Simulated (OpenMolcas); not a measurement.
# Pm²⁺ among point charges: CASSCF levels and susceptibility

How does a field of 6 point charges split the states of Pm²⁺, and what χT follows?

The numbers are computed with OpenMolcas 26.06 (state-averaged CASSCF, spin-orbit coupling by RASSI with atomic mean-field integrals), except any that are marked as measured or tabulated.

**1. The atom as given**

```
Species                           : Pm²⁺ (promethium, Z = 61, 59 electrons)
Basis                             : ANO-RCC-VDZP [7s6p4d2f1g], 68 functions
Scalar Hamiltonian                : DKH2, point nucleus
Inactive shells                   : 1s 2s 2p 3s 3p 3d 4s 4p 4d 5s 5p
Active space                      : 5 electrons in 7 orbitals (4f)
Some configurations of this space : 4f5
Orbitals                          : optimised for the highest spin of each parity, averaged over all roots
```

Outer shells as boxes (Hund's rule):

4f5
```
4f [↑ ][↑ ][↑ ][↑ ][↑ ][  ][  ]
```

The ion sits among 6 point charges of -2 e arranged as an octahedron (Oh), 2.6 Å from the ion.

The work runs as a chain of OpenMolcas steps in one folder; each step below is one input file. Labels, J, g values, rates, χT and fits are worked out afterwards by a script from the matrices that RASSI stores. The input lists half of the charges; inversion (Group=XYZ) makes the rest.

**2. One- and two-electron integrals**

Contents of a.inp:

```
&GATEWAY
Coord
1

Pm 0.0 0.0 0.0
Basis=ANO-RCC-VDZP
Group=XYZ
NoMove
AngMom=0.0 0.0 0.0
AMFI
XField
3 Angstrom 0
2.600000 0.000000 0.000000 -2.000000
0.000000 2.600000 0.000000 -2.000000
0.000000 0.000000 2.600000 -2.000000
&SEWARD
```

Command:

```bash
$ OMP_NUM_THREADS=1 MOLCAS_MEM=2252 MOLCAS_PROJECT=a pymolcas a.inp > a.log
```

The log of the run:

```text
Basis set label: PM.ANO-RCC...7S6P4D2F1G.

      Electronic valence basis set:
      ------------------
      Associated Effective Charge  61.000000 au
      Associated Actual Charge     61.000000 au
      Nuclear Model: Point charge

      Shell  nPrim  nBasis  Cartesian Spherical Contaminant
         s      25       7        X
         p      22       6        X
         d      15       4                 X
         f      11       2                 X
         g       4       1                 X
                  Relativistic Douglas-Kroll-Hess integrals:
                    - DKH order of Hamiltonian: 2
                    - DKH order of Properties : 0
                  Atomic mean-field integrals
```

**3. CASSCF: sextets of odd parity, 21 roots**

Contents of a.inp:

```
&RASSCF
FileOrb=start.orb
Symmetry=2
Spin=6
nActEl=5 0 0
Inactive=15 12
Ras2=0 7
CIRoot=21 21 1
SDav=21
CIMx=300
Iter=120 100
PrWF=0.3
OrbListing=Nothing
MaxOrb=0
>>> COPY $Project.JobIph JOB001
```

start.orb holds the contracted functions of the basis, ordered by shell, or the orbitals of the step before.

The log of the run:

```text
Wave function specifications:
      -----------------------------

      Number of closed shell electrons          54
      Number of electrons in active shells       5
      Max number of holes in RAS1 space          0
      Max nr of electrons in RAS3 space          0
      Number of inactive orbitals               27
      Number of active orbitals                  7
      Number of secondary orbitals              34
      Spin quantum number                      2.5
      State symmetry                             2
Orbital specifications:
      -----------------------

      Symmetry species                           1   2
                                                ag  au
      Frozen orbitals                            0   0
      Inactive orbitals                         15  12
      Active orbitals                            0   7
      RAS1 orbitals                              0   0
      RAS2 orbitals                              0   7
      RAS3 orbitals                              0   0
      Secondary orbitals                        21  13
      Deleted orbitals                           0   0
      Number of basis functions                 36  32
      Number of CSFs                            21
      Number of root(s) required                21
      Iter CI   SX   CI       RASSCF       Energy    max ROT     max BLB   max BLB  Level Ln srch  Step   QN
          iter iter root      energy       change     param      element    value   shift minimum  type update
 Nr of preliminary CI iterations:   1
      Total energies have been shifted. Add               -10000.00 au
        1   1    9    0   -16.48680554    0.00E+00  -1.52E-02   15  16 1  4.78E-02*  0.77   0.00    SX    NO
        2   1    8    0   -16.49020358   -3.40E-03* -1.02E-02   15  16 1  2.36E-02*  0.74   0.00    SX    NO
        3   1    8    0   -16.49090477   -7.01E-04* -7.83E-03   15  16 1  7.62E-03*  0.75   0.00    SX    NO
        4   1    8    0   -16.49109090   -1.86E-04* -5.15E-03   15  16 1  3.97E-03*  0.74   0.00    SX    NO
        5   1    8    0   -16.49115508   -6.42E-05* -9.85E-03   15  16 1  1.32E-03*  0.75   1.95    QN   YES
        6   1    7    0   -16.49119996   -4.49E-05*  1.60E-03   15  16 1 -1.10E-03*  0.74   1.07    QN   YES
        7   1    7    0   -16.49120232   -2.36E-06*  1.12E-03   15  16 1 -6.14E-04*  0.74   1.71    LS   YES
        8   1    7    0   -16.49120281   -4.88E-07* -2.17E-04   15  16 1 -2.72E-04*  0.74   1.00    QN   YES
        9   1    6    0   -16.49120305   -2.42E-07*  4.26E-05   12  22 2 -8.67E-05   0.74   1.29    QN   YES
       10   1    6    0   -16.49120307   -2.39E-08* -1.89E-05   15  16 1  3.66E-05   0.74   1.20    QN   YES
       11   1    5    0   -16.49120308   -2.68E-09  -1.28E-05   15  16 1  1.58E-05   0.74   1.36    QN   YES
      Convergence after 11 iterations
       12   1    5    0   -16.49120308   -3.46E-10  -1.28E-05   12  16 2  1.77E-06   0.74   1.36    QN   YES
      Natural orbitals and occupation numbers for root  1
      sym 2:   0.960280   0.960280   1.000000   0.309926   0.729794   0.309926   0.729794
      Natural orbitals and occupation numbers for root  2
      sym 2:   0.730012   0.960231   0.309757   0.309757   1.000000   0.730012   0.960231
      Natural orbitals and occupation numbers for root  3
      sym 2:   0.730274   0.960159   0.309568   1.000000   0.309568   0.960159   0.730274
::    RASSCF root number  1 Total energy: -10016.51960829
::    RASSCF root number  2 Total energy: -10016.51960829
::    RASSCF root number  3 Total energy: -10016.51960829
::    RASSCF root number  4 Total energy: -10016.51919145
::    RASSCF root number  5 Total energy: -10016.51919145
::    RASSCF root number  6 Total energy: -10016.51814313
::    RASSCF root number  7 Total energy: -10016.51814313
::    RASSCF root number  8 Total energy: -10016.51814313
::    RASSCF root number  9 Total energy: -10016.51744229
::    RASSCF root number 10 Total energy: -10016.51744229
::    RASSCF root number 11 Total energy: -10016.51744229
::    RASSCF root number 12 Total energy: -10016.49137836
::    RASSCF root number 13 Total energy: -10016.49125094
::    RASSCF root number 14 Total energy: -10016.49125094
::    RASSCF root number 15 Total energy: -10016.49125094
::    RASSCF root number 16 Total energy: -10016.49095343
::    RASSCF root number 17 Total energy: -10016.49095343
::    RASSCF root number 18 Total energy: -10016.49095343
::    RASSCF root number 19 Total energy: -10016.39110302
::    RASSCF root number 20 Total energy: -10016.39110302
::    RASSCF root number 21 Total energy: -10016.39110302
```

**4. CASSCF: quartets of odd parity, 162 roots**

Contents of a.inp:

```
&RASSCF
FileOrb=start.orb
Symmetry=2
Spin=4
nActEl=5 0 0
Inactive=15 12
Ras2=0 7
CIRoot=162 162 1
SDav=224
CIMx=300
Iter=120 100
PrWF=0.3
OrbListing=Nothing
MaxOrb=0
CIOnly
>>> COPY $Project.JobIph JOB002
```

The log of the run:

```text
Wave function specifications:
      -----------------------------

      Number of closed shell electrons          54
      Number of electrons in active shells       5
      Max number of holes in RAS1 space          0
      Max nr of electrons in RAS3 space          0
      Number of inactive orbitals               27
      Number of active orbitals                  7
      Number of secondary orbitals              34
      Spin quantum number                      1.5
      State symmetry                             2
Orbital specifications:
      -----------------------

      Symmetry species                           1   2
                                                ag  au
      Frozen orbitals                            0   0
      Inactive orbitals                         15  12
      Active orbitals                            0   7
      RAS1 orbitals                              0   0
      RAS2 orbitals                              0   7
      RAS3 orbitals                              0   0
      Secondary orbitals                        21  13
      Deleted orbitals                           0   0
      Number of basis functions                 36  32
      Number of CSFs                           224
      Number of root(s) required               162
      Iter CI   SX   CI       RASSCF       Energy    max ROT     max BLB   max BLB  Level Ln srch  Step   QN
          iter iter root      energy       change     param      element    value   shift minimum  type update
 Nr of preliminary CI iterations:   1
        1   1    0    0-10016.38101275    0.00E+00   0.00E+00   14  27 2 -9.10E-03*  0.00   0.00    SX    NO
      Natural orbitals and occupation numbers for root  1
      sym 2:   0.718619   1.042212   0.600643   0.600643   0.718619   0.600643   0.718619
      Natural orbitals and occupation numbers for root  2
      sym 2:   0.694781   1.015895   0.605671   0.585085   0.593097   0.812799   0.692671
      Natural orbitals and occupation numbers for root  3
      sym 2:   0.815078   1.025885   0.536866   0.583793   0.614727   0.730231   0.693418
::    RASSCF root number  1 Total energy: -10016.42962440
::    RASSCF root number  2 Total energy: -10016.42949292
::    RASSCF root number  3 Total energy: -10016.42949292
::    RASSCF root number  4 Total energy: -10016.42949292
::    RASSCF root number  5 Total energy: -10016.42929219
::    RASSCF root number  6 Total energy: -10016.42929219
::    RASSCF root number  7 Total energy: -10016.42929219
::    RASSCF root number  8 Total energy: -10016.42878320
::    RASSCF root number  9 Total energy: -10016.42801501
::    RASSCF root number 10 Total energy: -10016.42794596
::    RASSCF root number 11 Total energy: -10016.42794596
::    RASSCF root number 12 Total energy: -10016.42794596
::    RASSCF root number 13 Total energy: -10016.42775582
::    RASSCF root number 14 Total energy: -10016.42775582
::    RASSCF root number 15 Total energy: -10016.42775582
::    RASSCF root number 16 Total energy: -10016.42773160
::    RASSCF root number 17 Total energy: -10016.42773160
::    RASSCF root number 18 Total energy: -10016.42773160
::    RASSCF root number 19 Total energy: -10016.42736626
::    RASSCF root number 20 Total energy: -10016.42736626
::    RASSCF root number 21 Total energy: -10016.42713690
::    RASSCF root number 22 Total energy: -10016.42713690
::    RASSCF root number 23 Total energy: -10016.42713690
::    RASSCF root number 24 Total energy: -10016.42713654
::    RASSCF root number 25 Total energy: -10016.42696753
::    RASSCF root number 26 Total energy: -10016.42696753
::    RASSCF root number 27 Total energy: -10016.42696487
::    RASSCF root number 28 Total energy: -10016.42696487
::    RASSCF root number 29 Total energy: -10016.42696487
::    RASSCF root number 30 Total energy: -10016.42690435
```

CIOnly: the orbitals of an earlier block are kept, and only the CI is solved.

**5. CASSCF: doublets of odd parity, 162 roots**

Contents of a.inp:

```
&RASSCF
FileOrb=start.orb
Symmetry=2
Spin=2
nActEl=5 0 0
Inactive=15 12
Ras2=0 7
CIRoot=162 162 1
SDav=490
CIMx=300
Iter=120 100
PrWF=0.3
OrbListing=Nothing
MaxOrb=0
CIOnly
>>> COPY $Project.JobIph JOB003
```

Command:

```bash
$ OMP_NUM_THREADS=1 MOLCAS_MEM=2252 MOLCAS_PROJECT=a pymolcas a.inp > a.log
```

The log of the run:

```text
Wave function specifications:
      -----------------------------

      Number of closed shell electrons          54
      Number of electrons in active shells       5
      Max number of holes in RAS1 space          0
      Max nr of electrons in RAS3 space          0
      Number of inactive orbitals               27
      Number of active orbitals                  7
      Number of secondary orbitals              34
      Spin quantum number                      0.5
      State symmetry                             2
Orbital specifications:
      -----------------------

      Symmetry species                           1   2
                                                ag  au
      Frozen orbitals                            0   0
      Inactive orbitals                         15  12
      Active orbitals                            0   7
      RAS1 orbitals                              0   0
      RAS2 orbitals                              0   7
      RAS3 orbitals                              0   0
      Secondary orbitals                        21  13
      Deleted orbitals                           0   0
      Number of basis functions                 36  32
      Number of CSFs                           490
      Number of root(s) required               162
      Iter CI   SX   CI       RASSCF       Energy    max ROT     max BLB   max BLB  Level Ln srch  Step   QN
          iter iter root      energy       change     param      element    value   shift minimum  type update
 Nr of preliminary CI iterations:   1
        1   1    0    0-10016.35367113    0.00E+00   0.00E+00   14  27 2 -1.19E-02*  0.00   0.00    SX    NO
      Natural orbitals and occupation numbers for root  1
      sym 2:   0.681874   0.999726   0.621417   0.481716   0.650807   0.787787   0.776673
      Natural orbitals and occupation numbers for root  2
      sym 2:   0.783780   0.998570   0.484302   0.666674   0.631167   0.779118   0.656390
      Natural orbitals and occupation numbers for root  3
      sym 2:   0.787567   0.999400   0.482403   0.655718   0.776425   0.623064   0.675425
::    RASSCF root number  1 Total energy: -10016.38411567
::    RASSCF root number  2 Total energy: -10016.38411567
::    RASSCF root number  3 Total energy: -10016.38411567
::    RASSCF root number  4 Total energy: -10016.38402221
::    RASSCF root number  5 Total energy: -10016.38402221
::    RASSCF root number  6 Total energy: -10016.38362309
::    RASSCF root number  7 Total energy: -10016.38362309
::    RASSCF root number  8 Total energy: -10016.38362309
::    RASSCF root number  9 Total energy: -10016.38336164
::    RASSCF root number 10 Total energy: -10016.38336164
::    RASSCF root number 11 Total energy: -10016.38336164
::    RASSCF root number 12 Total energy: -10016.38218464
::    RASSCF root number 13 Total energy: -10016.38218464
::    RASSCF root number 14 Total energy: -10016.38216828
::    RASSCF root number 15 Total energy: -10016.38216828
::    RASSCF root number 16 Total energy: -10016.38216828
::    RASSCF root number 17 Total energy: -10016.38213821
::    RASSCF root number 18 Total energy: -10016.37852272
::    RASSCF root number 19 Total energy: -10016.37852272
::    RASSCF root number 20 Total energy: -10016.37852272
::    RASSCF root number 21 Total energy: -10016.37807227
::    RASSCF root number 22 Total energy: -10016.37807227
::    RASSCF root number 23 Total energy: -10016.37778295
::    RASSCF root number 24 Total energy: -10016.37778295
::    RASSCF root number 25 Total energy: -10016.37778295
::    RASSCF root number 26 Total energy: -10016.37725293
::    RASSCF root number 27 Total energy: -10016.37582649
::    RASSCF root number 28 Total energy: -10016.37582649
::    RASSCF root number 29 Total energy: -10016.37582649
::    RASSCF root number 30 Total energy: -10016.37565822
```

CIOnly: the orbitals of an earlier block are kept, and only the CI is solved.

(Part 1 of 2 ends here.)

Time and hardware: the OpenMolcas run behind this took 79 s of wall time on one thread of Arm Neoverse V1. The host was shared, so the time is rough.
